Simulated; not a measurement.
**CuW: a trial structure relaxed**

Where does this trial cell of CuW go when cell and atoms are let free, and does the end survive a random kick?

Method: DFT PBE, scalar-relativistic, plane waves, PAW.

**1. Starting point**

Symmetry: P-6m2, No. 187, hexagonal system. The conventional cell has a = 3.074 Å, b = 3.074 Å, c = 2.977 Å, α = 90.00°, β = 90.00°, γ = 120.00°. Around Cu (site symmetry -6m2) lie 6 W at 2.32 Å. Around W (site symmetry -6m2) lie 6 Cu at 2.32 Å.

Coordinates:

```
CELL_PARAMETERS angstrom
3.07431 0.00000 0.00000
-1.53716 2.66243 0.00000
0.00000 0.00000 2.97734
ATOMIC_POSITIONS crystal
Cu 0.66667 0.33333 0.00000
W 0.00000 0.00000 0.50000
```

The cell is invented: species swapped into a database cell of CrC (P-6m2, No. 187), with Cu on the Cr sites and W on the C sites. Its size is a rough estimate.

**2. Probe: one point on a coarse mesh**

input.yaml reads:

```yaml
crystal:
  lattice:
    - [3.07431387, 0.0, 0.0]
    - [-1.53715694, 2.66243391, 0.0]
    - [0.0, 0.0, 2.97734207]
  atoms:
    - { symbol: Cu, position: [0.66666667, 0.33333333, 0.0] }
    - { symbol: W, position: [0.0, 0.0, 0.5] }
basis:
  ecutwfc: 420
kpoints:
  mp_grid: { grid: [6, 6, 6] }
hamiltonian:
  xc: pbe
scf:
  occupations: { method: gaussian, width: 0.1 }
  lower_state_search: "off"
output:
  forces: true
  stress: true
  eigenvalues: true
```

Started as:

```bash
> dft run input.yaml --threads 1 --pin off --max-ram 2560MiB --backend cpu --events-out ev --progress --plain --runs-dir out
```

What it wrote, cut to the lines that bear on the results:

```text
[...]
SCF converged after 6 iterations
Free energy (F): -17005.988592 eV
[...]
E sigma→0 (E₀):  -17005.982683 eV
Entropy (-TS):   -0.011817 eV (-5.909 meV/atom)
Fermi energy:    23.373842 eV
[...]
--- Forces (eV/Å), atoms counted from 1 ---
  atom   1  Cu    -0.00000000     0.00000000     0.00000000
  atom   2  W      0.00000000    -0.00000000     0.00000000
[...]
--- Stress (GPa, compression-positive) ---
       70.620725       0.000000       0.000000
        0.000000      70.620725       0.000000
        0.000000       0.000000      98.731336
  P = ⅓ Tr σ = 79.9909 GPa (799.909 kbar)
--- Band table (eV; the first three rows and the last of 28) ---
  k-point 0: bands = ["-91.0051", "-50.1754", "-48.3815", "-48.3815", "-48.3533", "-14.3950", "-14.3637", "-14.3637", "13.0136", "16.2343", "18.4702", "18.4702", "18.5347", "18.5347", "22.0426", "22.0426", "22.3363", "26.3508", "26.3508", "31.1444", "34.7690"]
[...]
```

Wall time 1.6 s (1 thread of Intel Xeon Platinum 8259CL at 2.50GHz (Skylake/Cascade Lake), shared host); peak memory 0.36 GiB.

The probe gives pressure 80.0 GPa, largest force 0.00 eV/Å, gap on this mesh none (metal). A guess like this is first relaxed loosely on the coarse mesh.

**3. Rough relaxation on the coarse mesh**

input.yaml: that of step 2 with these lines changed.

```diff
@@ -21 +21,6 @@
   eigenvalues: true
+relax:
+  adjacent_minimum: "off"
+  f_tol: 0.04
+  max_steps: 70
+  cell: { stress_tol: 0.4 }
```

Started as:

```bash
> dft run input.yaml --threads 1 --pin off --max-ram 2560MiB --backend cpu --events-out ev --progress --plain --runs-dir out
```

What it wrote:

```text
Warning: RAYON_NUM_THREADS=1 ignored (pool sized by the plan → 1); use --threads N
Engine: dft, x86_64-unknown-linux-gnu
Pseudopotentials: kind: paw
Pseudopotential: Cu, paw, valence charge 19, recommended cutoff 420 eV (normal), Cu.paw
Pseudopotential: W, paw, valence charge 14, recommended cutoff 420 eV (normal), W.paw
Functional definition: PBE
  parameter kappa = 0.804
  parameter beta = 0.06672455060314922
  exchange = pbe_x(kappa = kappa, mu = beta*pi^2/3)
  correlation = pbe_c(beta = beta)
Crystal: 2 atoms, lattice volume = 24.370 Å³
Basis set: ecut = 420 eV, 441 PW (Γ), exchange–correlation on 48×48×40 points (8 copies of the dense FFT grid, shifted against one another)
Bands: 21, of which v1, the nominal top of the filled ones, is band 17 counted from 1 (16 counted from 0)
Symmetry: 12 space group operations
Space group: P-6m2 (ITA 187), of the structure as read, at distance tolerance 2.9e-5 Å
k-points: 28 of 216 (time reversal used)
Non-local potential: Cu, projectors of the file, l = 0: 3, l = 1: 2, l = 2: 3, l = 3: 1
Non-local potential: W, projectors of the file, l = 0: 3, l = 1: 2, l = 2: 2, l = 3: 1
PAW form: soft (Blöchl's): semilocal exchange-correlation on the pseudo side does not see the compensation charge
PAW one-centre angular grid: Cu, 590 points (default); XC on 64 Gauss nodes
PAW one-centre angular grid: W, 590 points (default); XC on 64 Gauss nodes
Initial density: superposition of atomic densities (neutral atoms: chi_scale 0, normalization atom), corrected by the library's trained network
Initial wavefunctions: pseudopotential atomic-orbital guess
Functional: x = pbe(κ = 0.804, μ = 0.2195149727645171), c = pbe(β = 0.06672455060314922)
SCF iter   1: F=—  HF=-17005.993741 eV  |F-HF|=—  |Δ(HF+E_count)|=         —  Δρ=1.31e-2  dr2=3.67e-2  ethr=1.77e-3  ⟨swp⟩=5.0  Hψ=2293  notcnv=0
preconditioner: auto → none  [insulator: Δε(μ)=0.099 eV  Ē_g=8.868 eV  σ=0.100 eV  W_gap=0.51  n_scr=8 (ndim 8)  ℏωp=31.0 eV  f_vac=0.000  D(μ)=2.20/eV (n_scr^D=20)  ε∞_Penn≈13.2]
SCF iter   2: F=—  HF=-17005.989030 eV  |F-HF|=—  |Δ(HF+E_count)|=   4.71e-3  Δρ=4.83e-3  dr2=4.15e-3  ethr=1.11e-4  ⟨swp⟩=1.1  Hψ=816  notcnv=0
SCF iter   3: F=—  HF=-17005.988655 eV  |F-HF|=—  |Δ(HF+E_count)|=   3.75e-4  Δρ=1.60e-3  dr2=3.62e-4  ethr=1.26e-5  ⟨swp⟩=2.0  Hψ=813  notcnv=0
SCF iter   4: F=—  HF=-17005.988595 eV  |F-HF|=—  |Δ(HF+E_count)|=   5.95e-5  Δρ=3.95e-4  dr2=1.29e-5  ethr=1.10e-6  ⟨swp⟩=2.1  Hψ=828  notcnv=0
SCF iter   5: F=—  HF=-17005.988592 eV  |F-HF|=—  |Δ(HF+E_count)|=   3.62e-6  Δρ=4.06e-5  dr2=4.29e-7  ethr=3.90e-8  ⟨swp⟩=2.0  Hψ=835  notcnv=0
SCF iter   6: F=-17005.988592 eV  HF=-17005.988592 eV  |F-HF|=3.93e-8  |Δ(HF+E_count)|=   7.72e-8  Δρ=1.46e-5  dr2=5.75e-8  ethr=3.03e-10  ⟨swp⟩=6.5  Hψ=2706  notcnv=0
SCF 1 converged in 6 iterations: F = -17005.988592 eV  dr2 = 5.75e-8
relax step   1: F+E_penalty+E_count = -17005.98859170 eV  Δ(F+E_penalty+E_count) = +0.000e0 eV  max|allowed force component| = 1.203e-16 eV/Å  Δτ_max = 0.0000 Å  P = +79.991 GPa  Ω = 24.370 Å³  (6 SCF iters, dr2 threshold 1.00e-7 eV, accepted)
Crystal: 2 atoms, lattice volume = 27.448 Å³
Basis set: ecut = 420 eV, 539 PW (Γ), exchange–correlation on 48×48×40 points (8 copies of the dense FFT grid, shifted against one another)
Initial density: handed on by an earlier stage of this run
Initial wavefunctions: those handed on with the density
iter 1 solved again at ethr=1.53e-3 eV; its pass at ethr=3.10e-3 eV (dr2=5.06e-1 eV) is discarded
SCF iter   1: F=—  HF=-17007.123317 eV  |F-HF|=—  |Δ(HF+E_count)|=         —  Δρ=4.58e-2  dr2=5.06e-1  ethr=1.53e-3  ⟨swp⟩=1.0  Hψ=3409  notcnv=0
preconditioner: auto → none  [metal: Δε(μ)=0.075 eV  Ē_g=8.199 eV  σ=0.100 eV  W_gap=0.39  n_scr=8 (ndim 8)  ℏωp=29.2 eV  f_vac=0.000  D(μ)=2.84/eV (n_scr^D=28)]
SCF iter   2: F=—  HF=-17007.046531 eV  |F-HF|=—  |Δ(HF+E_count)|=   7.68e-2  Δρ=7.25e-3  dr2=8.50e-3  ethr=1.53e-3  ⟨swp⟩=2.0  Hψ=875  notcnv=0
SCF iter   3: F=—  HF=-17007.040245 eV  |F-HF|=—  |Δ(HF+E_count)|=   6.29e-3  Δρ=3.85e-3  dr2=4.44e-3  ethr=2.58e-5  ⟨swp⟩=2.0  Hψ=1312  notcnv=0  defer=1
SCF iter   4: F=—  HF=-17007.039882 eV  |F-HF|=—  |Δ(HF+E_count)|=   3.63e-4  Δρ=8.75e-4  dr2=5.12e-5  ethr=1.35e-5  ⟨swp⟩=2.2  Hψ=761  notcnv=0  defer=1
SCF iter   5: F=—  HF=-17007.040068 eV  |F-HF|=—  |Δ(HF+E_count)|=   1.86e-4  Δρ=3.48e-4  dr2=2.57e-5  ethr=1.55e-7  ⟨swp⟩=2.0  Hψ=1047  notcnv=0  defer=1
SCF iter   6: F=—  HF=-17007.040062 eV  |F-HF|=—  |Δ(HF+E_count)|=   5.44e-6  Δρ=6.13e-5  dr2=9.14e-7  ethr=7.80e-8  ⟨swp⟩=2.5  Hψ=826  notcnv=0  defer=1
SCF iter   7: F=-17007.040062 eV  HF=-17007.040062 eV  |F-HF|=8.41e-9  |Δ(HF+E_count)|=   1.38e-7  Δρ=7.30e-6  dr2=9.32e-9  ethr=6.06e-10  ⟨swp⟩=6.3  Hψ=2639  notcnv=0
SCF 2 converged in 7 iterations: F = -17007.040062 eV  dr2 = 9.32e-9
relax step   2: F+E_penalty+E_count = -17007.04006227 eV  Δ(F+E_penalty+E_count) = -1.051e0 eV  max|allowed force component| = 7.401e-17 eV/Å  Δτ_max = 0.0000 Å  P = +31.023 GPa  Ω = 27.448 Å³  energy of the carried Pulay correction = -2.385e-3 eV  (7 SCF iters, dr2 threshold 2.00e-7 eV, accepted)
Crystal: 2 atoms, lattice volume = 29.209 Å³
Basis set: ecut = 420 eV, 563 PW (Γ), exchange–correlation on 48×48×40 points (8 copies of the dense FFT grid, shifted against one another)
iter 1 solved again at ethr=5.70e-4 eV; its pass at ethr=3.10e-3 eV (dr2=1.88e-1 eV) is discarded
SCF iter   1: F=—  HF=-17007.387098 eV  |F-HF|=—  |Δ(HF+E_count)|=         —  Δρ=2.79e-2  dr2=1.90e-1  ethr=5.70e-4  ⟨swp⟩=1.1  Hψ=3387  notcnv=0
preconditioner: auto → none  [metal: Δε(μ)=0.025 eV  Ē_g=7.537 eV  σ=0.100 eV  W_gap=0.14  n_scr=8 (ndim 8)  ℏωp=28.3 eV  f_vac=0.000  D(μ)=4.08/eV (n_scr^D=70)]
SCF iter   2: F=—  HF=-17007.360326 eV  |F-HF|=—  |Δ(HF+E_count)|=   2.68e-2  Δρ=3.41e-3  dr2=3.83e-3  ethr=5.70e-4  ⟨swp⟩=2.0  Hψ=858  notcnv=0
SCF iter   3: F=—  HF=-17007.357845 eV  |F-HF|=—  |Δ(HF+E_count)|=   2.48e-3  Δρ=2.54e-3  dr2=1.82e-3  ethr=1.16e-5  ⟨swp⟩=2.0  Hψ=1212  notcnv=0
SCF iter   4: F=—  HF=-17007.357621 eV  |F-HF|=—  |Δ(HF+E_count)|=   2.24e-4  Δρ=3.36e-4  dr2=8.03e-6  ethr=5.52e-6  ⟨swp⟩=2.0  Hψ=689  notcnv=0
SCF iter   5: F=—  HF=-17007.357722 eV  |F-HF|=—  |Δ(HF+E_count)|=   1.01e-4  Δρ=1.56e-4  dr2=1.05e-5  ethr=2.43e-8  ⟨swp⟩=2.1  Hψ=1056  notcnv=0
SCF iter   6: F=-17007.357719 eV  HF=-17007.357719 eV  |F-HF|=8.56e-8  |Δ(HF+E_count)|=   3.00e-6  Δρ=2.29e-5  dr2=1.35e-7  ethr=6.06e-10  ⟨swp⟩=4.8  Hψ=3062  notcnv=0
SCF 3 converged in 6 iterations: F = -17007.357719 eV  dr2 = 1.35e-7
relax step   3: F+E_penalty+E_count = -17007.35771918 eV  Δ(F+E_penalty+E_count) = -3.177e-1 eV  max|allowed force component| = 5.089e-17 eV/Å  Δτ_max = 0.0000 Å  P = +11.816 GPa  Ω = 29.209 Å³  energy of the carried Pulay correction = -3.650e-3 eV  (6 SCF iters, dr2 threshold 2.00e-7 eV, accepted)
[... from here on, the SCF cycles and remarks between the steps are left out ...]
relax step   4: F+E_penalty+E_count = -17007.55874019 eV  Δ(F+E_penalty+E_count) = -2.010e-1 eV  max|allowed force component| = 5.320e-17 eV/Å  Δτ_max = 0.0000 Å  P = +2.815 GPa  Ω = 30.046 Å³  energy of the carried Pulay correction = -4.251e-3 eV  (7 SCF iters, dr2 threshold 2.00e-7 eV, accepted)
relax step   5: F+E_penalty+E_count = -17007.78691891 eV  Δ(F+E_penalty+E_count) = -2.282e-1 eV  max|allowed force component| = 5.782e-18 eV/Å  Δτ_max = 0.0000 Å  P = -1.953 GPa  Ω = 30.172 Å³  energy of the carried Pulay correction = -4.384e-3 eV  (6 SCF iters, dr2 threshold 2.00e-7 eV, accepted)
relax step   6: F+E_penalty+E_count = -17008.02955421 eV  Δ(F+E_penalty+E_count) = -2.426e-1 eV  max|allowed force component| = 1.388e-17 eV/Å  Δτ_max = 0.0000 Å  P = -2.948 GPa  Ω = 29.569 Å³  energy of the carried Pulay correction = -4.042e-3 eV  (6 SCF iters, dr2 threshold 2.00e-7 eV, accepted)
relax step   7: F+E_penalty+E_count = -17008.21694973 eV  Δ(F+E_penalty+E_count) = -1.874e-1 eV  max|allowed force component| = 1.850e-17 eV/Å  Δτ_max = 0.0000 Å  P = -1.731 GPa  Ω = 28.519 Å³  energy of the carried Pulay correction = -3.387e-3 eV  (6 SCF iters, dr2 threshold 2.00e-7 eV, accepted)
relax step   8: F+E_penalty+E_count = -17008.29098155 eV  Δ(F+E_penalty+E_count) = -7.403e-2 eV  max|allowed force component| = 8.327e-17 eV/Å  Δτ_max = 0.0000 Å  P = -0.411 GPa  Ω = 27.325 Å³  energy of the carried Pulay correction = -2.599e-3 eV  (6 SCF iters, dr2 threshold 2.00e-7 eV, accepted)
relax step   9: F+E_penalty+E_count = -17008.29127189 eV  Δ(F+E_penalty+E_count) = -2.903e-4 eV  max|allowed force component| = 7.864e-17 eV/Å  Δτ_max = 0.0000 Å  P = +0.631 GPa  Ω = 27.336 Å³  energy of the carried Pulay correction = -2.601e-3 eV  (6 SCF iters, dr2 threshold 2.00e-7 eV, accepted)
relax step  10: F+E_penalty+E_count = -17008.29138793 eV  Δ(F+E_penalty+E_count) = -1.160e-4 eV  max|allowed force component| = 2.313e-17 eV/Å  Δτ_max = 0.0000 Å  P = +0.032 GPa  Ω = 27.361 Å³  energy of the carried Pulay correction = -2.621e-3 eV  (6 SCF iters, dr2 threshold 2.00e-7 eV, accepted)
relax step  11: F+E_penalty+E_count = -17008.65296000 eV  Δ(F+E_penalty+E_count) = -3.616e-1 eV  max|allowed force component| = 4.163e-17 eV/Å  Δτ_max = 0.0000 Å  P = +14.449 GPa  Ω = 27.361 Å³  stress off target by 3.92e1 GPa  SCF on the basis re-selected at this cell (its energy is not comparable with the rows above)  (7 SCF iters)
relax step  12: F+E_penalty+E_count = -17008.87044415 eV  Δ(F+E_penalty+E_count) = -2.175e-1 eV  max|allowed force component| = 5.551e-17 eV/Å  Δτ_max = 0.0000 Å  P = +11.244 GPa  Ω = 27.464 Å³  energy of the carried Pulay correction = -1.550e-4 eV  (6 SCF iters, dr2 threshold 2.00e-7 eV, accepted)
relax step  13: F+E_penalty+E_count = -17009.03224032 eV  Δ(F+E_penalty+E_count) = -1.618e-1 eV  max|allowed force component| = 3.701e-17 eV/Å  Δτ_max = 0.0000 Å  P = +6.894 GPa  Ω = 27.846 Å³  energy of the carried Pulay correction = -4.703e-4 eV  (6 SCF iters, dr2 threshold 2.00e-7 eV, accepted)
relax step  14: F+E_penalty+E_count = -17009.11475912 eV  Δ(F+E_penalty+E_count) = -8.252e-2 eV  max|allowed force component| = 3.701e-17 eV/Å  Δτ_max = 0.0000 Å  P = +3.287 GPa  Ω = 28.289 Å³  energy of the carried Pulay correction = -8.502e-4 eV  (6 SCF iters, dr2 threshold 2.00e-7 eV, accepted)
relax step  15: F+E_penalty+E_count = -17009.13011406 eV  Δ(F+E_penalty+E_count) = -1.535e-2 eV  max|allowed force component| = 5.089e-17 eV/Å  Δτ_max = 0.0000 Å  P = -1.559 GPa  Ω = 28.957 Å³  energy of the carried Pulay correction = -1.413e-3 eV  (6 SCF iters, dr2 threshold 2.00e-7 eV, accepted)
relax step  16: F+E_penalty+E_count = -17009.13193727 eV  Δ(F+E_penalty+E_count) = -1.823e-3 eV  max|allowed force component| = 2.776e-17 eV/Å  Δτ_max = 0.0000 Å  P = -0.242 GPa  Ω = 28.791 Å³  energy of the carried Pulay correction = -1.288e-3 eV  (6 SCF iters, dr2 threshold 2.00e-7 eV, accepted)
relax step  17: F+E_penalty+E_count = -17009.13767802 eV  Δ(F+E_penalty+E_count) = -5.741e-3 eV  max|allowed force component| = 7.401e-17 eV/Å  Δτ_max = 0.0000 Å  P = +0.115 GPa  Ω = 28.791 Å³  stress off target by 9.87e-1 GPa  SCF on the basis re-selected at this cell (its energy is not comparable with the rows above)  (6 SCF iters)
relax step  18: F+E_penalty+E_count = -17009.13802994 eV  Δ(F+E_penalty+E_count) = -3.519e-4 eV  max|allowed force component| = 4.626e-17 eV/Å  Δτ_max = 0.0000 Å  P = +0.002 GPa  Ω = 28.824 Å³  energy of the carried Pulay correction = -1.872e-5 eV  (6 SCF iters, dr2 threshold 2.00e-7 eV, accepted)
iter 1 solved again at ethr=1.83e-8 eV; its pass at ethr=3.10e-3 eV (dr2=6.06e-6 eV) is discarded
SCF iter   1: F=—  HF=-17009.138052 eV  |F-HF|=—  |Δ(HF+E_count)|=         —  Δρ=1.06e-4  dr2=6.98e-8  ethr=1.83e-8  ⟨swp⟩=3.5  Hψ=4019  notcnv=0
preconditioner: auto → none  [insulator: Δε(μ)=0.166 eV  Ē_g=7.325 eV  σ=0.100 eV  W_gap=0.76  n_scr=10 (ndim 8)  ℏωp=28.5 eV  f_vac=0.000  D(μ)=1.22/eV (n_scr^D=10)  ε∞_Penn≈16.2]
SCF iter   2: F=—  HF=-17009.138055 eV  |F-HF|=—  |Δ(HF+E_count)|=   2.30e-6  Δρ=5.32e-5  dr2=1.76e-8  ethr=2.11e-10  ⟨swp⟩=1.9  Hψ=792  notcnv=0
SCF iter   3: F=—  HF=-17009.138056 eV  |F-HF|=—  |Δ(HF+E_count)|=   1.92e-6  Δρ=2.53e-6  dr2=1.43e-9  ethr=5.33e-11  ⟨swp⟩=1.1  Hψ=600  notcnv=0
iter 4 did not close the SCF: its close was put off for the readings that it lacked (scf_convergence_deferred on its scf_iter line)
SCF iter   4: F=-17009.138056 eV  HF=-17009.138056 eV  |F-HF|=1.02e-10  |Δ(HF+E_count)|=  8.69e-10  Δρ=6.02e-7  dr2=1.01e-10  ethr=4.33e-12  ⟨swp⟩=2.1  Hψ=878  notcnv=0
iter 5 did not close the SCF: its close was put off for the readings that it lacked (scf_convergence_deferred on its scf_iter line)
SCF iter   5: F=-17009.138056 eV  HF=-17009.138056 eV  |F-HF|=1.82e-11  |Δ(HF+E_count)|=  1.09e-11  Δρ=2.65e-7  dr2=2.67e-11  ethr=1.00e-12  ⟨swp⟩=1.0  Hψ=588  notcnv=0
iter 6 did not close the SCF: its close was put off for the readings that it lacked (scf_convergence_deferred on its scf_iter line)
SCF iter   6: F=-17009.138056 eV  HF=-17009.138056 eV  |F-HF|=3.64e-12  |Δ(HF+E_count)|=  1.09e-11  Δρ=3.82e-8  dr2=3.65e-13  ethr=1.00e-12  ⟨swp⟩=1.0  Hψ=588  notcnv=0
iter 7 did not close the SCF: its close was put off for the readings that it lacked (scf_convergence_deferred on its scf_iter line)
SCF iter   7: F=-17009.138056 eV  HF=-17009.138056 eV  |F-HF|=7.28e-12  |Δ(HF+E_count)|=  7.28e-12  Δρ=1.01e-8  dr2=3.66e-14  ethr=1.00e-12  ⟨swp⟩=1.0  Hψ=588  notcnv=0
SCF iter   8: F=-17009.138056 eV  HF=-17009.138056 eV  |F-HF|=1.09e-11  |Δ(HF+E_count)|=    0.00e0  Δρ=1.35e-9  dr2=6.91e-16  ethr=1.00e-12  ⟨swp⟩=1.0  Hψ=1289  notcnv=0
SCF 19 converged in 8 iterations: F = -17009.138056 eV  dr2 = 6.91e-16
relax step  19: F+E_penalty+E_count = -17009.13805649 eV  Δ(F+E_penalty+E_count) = -2.655e-5 eV  max|allowed force component| = 4.626e-17 eV/Å  Δτ_max = 0.0000 Å  P = +0.001 GPa  Ω = 28.824 Å³  stress off target by 7.72e-2 GPa  SCF on the basis re-selected at this cell (its energy is not comparable with the rows above)  (8 SCF iters)
basis re-selected at this cell: Δ(F+E_penalty+E_count) = -2.655e-5 eV, ΔP = -0.002 GPa vs the last step (what re-selecting the basis moved, of the pressure what is left beyond the Pulay correction that the steps carried, after the strain that the cell walked since its last selection, with what the two solves' SCF thresholds leave and, on support functions, any second-order correction that the steps lacked; it is no measure of the basis error at this ecutwfc). This SCF's stress stands 7.72e-2 GPa from its target on what of the cell is left free (relax.cell.stress_tol is 4.00e-1 GPa) and its largest allowed force component is 4.63e-17 eV/Å (relax.f_tol is 4.00e-2 eV/Å): within both
SCF converged after 8 iterations
Free energy (F): -17009.138056 eV
Harris-Foulkes:  -17009.138056 eV  (|F-HF|=1.09e-11)
Internal energy: -17009.131953 eV  (E = F + TS)
E sigma→0 (E₀):  -17009.135005 eV
Entropy (-TS):   -0.006103 eV (-3.052 meV/atom)
Fermi energy:    19.269281 eV
--- Per-component energies (eV) ---
  E_band       = -446.813375
  E_kinetic    = 748.290546
  E_local      = -5094.739880  (includes V_loc(G=0)·N_el)
  E_nonlocal   = 387.816802
  E_hartree    = 2218.344329
  E_xc         = -356.088737
  E_vxc        = -353.864282  (∫ρ·V_xc dr)
  E_paw        = -10222.298979  (= ΣΔE_a)
  E_vpaw       = -571.005431  (= ΣTr[D̂ρ^β])
  E_aug_tail   = 0.000210  (compensation charges beyond the density's cutoff)
  E_ewald      = -4690.456245
  E_smearing   = -0.006103  (= −TS)
  E_closure    = -0.000000  (closes the sum)
  Σ components = -17009.138056   (vs F -17009.138056, Δ=0.00e0)
--- Forces (eV/Å), atoms counted from 1 ---
  atom   1  Cu    -0.00000000     0.00000000     0.00000000
  atom   2  W      0.00000000     0.00000000     0.00000000
  max |Σ_I F_I| component: 5.55e-17 eV/Å
--- Stress (GPa, compression-positive) ---
       -0.037802      -0.000000       0.000000
       -0.000000      -0.037802       0.000000
        0.000000       0.000000       0.077168
  P = ⅓ Tr σ = 0.0005 GPa (0.005 kbar)
--- Band table (eV; the first three rows and the last of 28) ---
  k-point 0: bands = ["-93.8153", "-54.7658", "-51.2442", "-51.1161", "-51.1161", "-19.1978", "-18.2349", "-18.2349", "9.8955", "13.5093", "16.0562", "16.0562", "16.1572", "16.4689", "16.4689", "18.4855", "18.7867", "18.7867", "22.5431", "22.5431", "25.7603"]
  k-point 1: bands = ["-93.8154", "-54.7659", "-51.2440", "-51.1161", "-51.1161", "-19.1997", "-18.2349", "-18.2349", "10.1473", "13.4207", "16.0450", "16.0450", "16.0455", "16.4538", "16.4538", "17.8928", "18.8304", "18.8304", "22.5319", "22.5319", "26.6997"]
  k-point 2: bands = ["-93.8154", "-54.7661", "-51.2436", "-51.1161", "-51.1161", "-19.2034", "-18.2349", "-18.2349", "10.8387", "13.0094", "15.7872", "16.0274", "16.0274", "16.4186", "16.4186", "17.0270", "18.9202", "18.9202", "22.5065", "22.5065", "28.5006"]
  k-point 27: bands = ["-93.8111", "-54.6097", "-51.2388", "-51.1449", "-51.1446", "-19.2411", "-19.2371", "-18.9516", "14.9076", "15.2226", "15.3261", "15.5202", "15.8054", "17.4629", "17.5119", "18.1072", "18.2374", "21.0434", "22.6684", "26.0147", "27.5782"]
--- Relaxed structure (16 steps of the walk, 16 accepted, 3 SCFs on fresh bases) ---
  F+E_penalty+E_count = -17009.13805649 eV   max|allowed force component| = 4.626e-17 eV/Å   (the final SCF, on the basis selected at the relaxed cell)
  cell:  # Å, volume = 28.8238 Å³
    - [2.7053384967756293, 2.540287048823461e-9, 0.0]
    - [-1.3526692505877675, 2.342891862773557, 0.0]
    - [0.0, 0.0, 4.547541706791283]
  atoms:
    - { symbol: Cu, position: [0.6666666666666665, 0.33333333333333337, 0.0] }
    - { symbol: W, position: [1.8503717008154225e-17, -1.850371700815423e-17, 0.49999999999999994] }
```

Wall time 36 s (1 thread of Intel Xeon Platinum 8259CL at 2.50GHz (Skylake/Cascade Lake), shared host); peak memory 0.38 GiB.

Step by step:

| step | E - E(step 1) (eV/cell) | largest force component (eV/Å) | pressure (GPa) | volume (Å³) |
| --- | --- | --- | --- | --- |
| 1 | 0.0000 | 0.0000 | 79.99 | 24.37 |
| 2 | -1.0515 | 0.0000 | 31.02 | 27.45 |
| 3 | -1.3691 | 0.0000 | 11.82 | 29.21 |
| 4 | -1.5701 | 0.0000 | 2.81 | 30.05 |
| 5 | -1.7983 | 0.0000 | -1.95 | 30.17 |
| 6 | -2.0410 | 0.0000 | -2.95 | 29.57 |
| 7 | -2.2284 | 0.0000 | -1.73 | 28.52 |
| 8 | -2.3024 | 0.0000 | -0.41 | 27.32 |
| 9 | -2.3027 | 0.0000 | 0.63 | 27.34 |
| 10 | -2.3028 | 0.0000 | 0.03 | 27.36 |
| 11 | -2.6644 | 0.0000 | 14.45 | 27.36 |
| 12 | -2.8819 | 0.0000 | 11.24 | 27.46 |
| 13 | -3.0436 | 0.0000 | 6.89 | 27.85 |
| 14 | -3.1262 | 0.0000 | 3.29 | 28.29 |
| 15 | -3.1415 | 0.0000 | -1.56 | 28.96 |
| 16 | -3.1433 | 0.0000 | -0.24 | 28.79 |
| 17 | -3.1491 | 0.0000 | 0.12 | 28.79 |
| 18 | -3.1494 | 0.0000 | 0.00 | 28.82 |
| 19 | -3.1495 | 0.0000 | 0.00 | 28.82 |

Step 1 is the start. Steps 11, 17, 19 each repeat the geometry before them on a plane-wave basis chosen anew, so the energy can jump there without any move.

|  | before | after | change |
| --- | --- | --- | --- |
| a (Å) | 3.074 | 2.705 | -12.0 % |
| b (Å) | 3.074 | 2.705 | -12.0 % |
| c (Å) | 2.977 | 4.548 | +52.7 % |
| volume (Å³/atom) | 12.19 | 14.41 | +18.3 % |
| shortest distance (Å) | 2.317 | 2.705 | +16.8 % |
| space group (0.01 Å) | P-6m2 | P-6m2 | same |

The run keeps the 12 symmetry operations of the start, so it could not have lowered the symmetry.

(Part 1 of 4 ends here.)
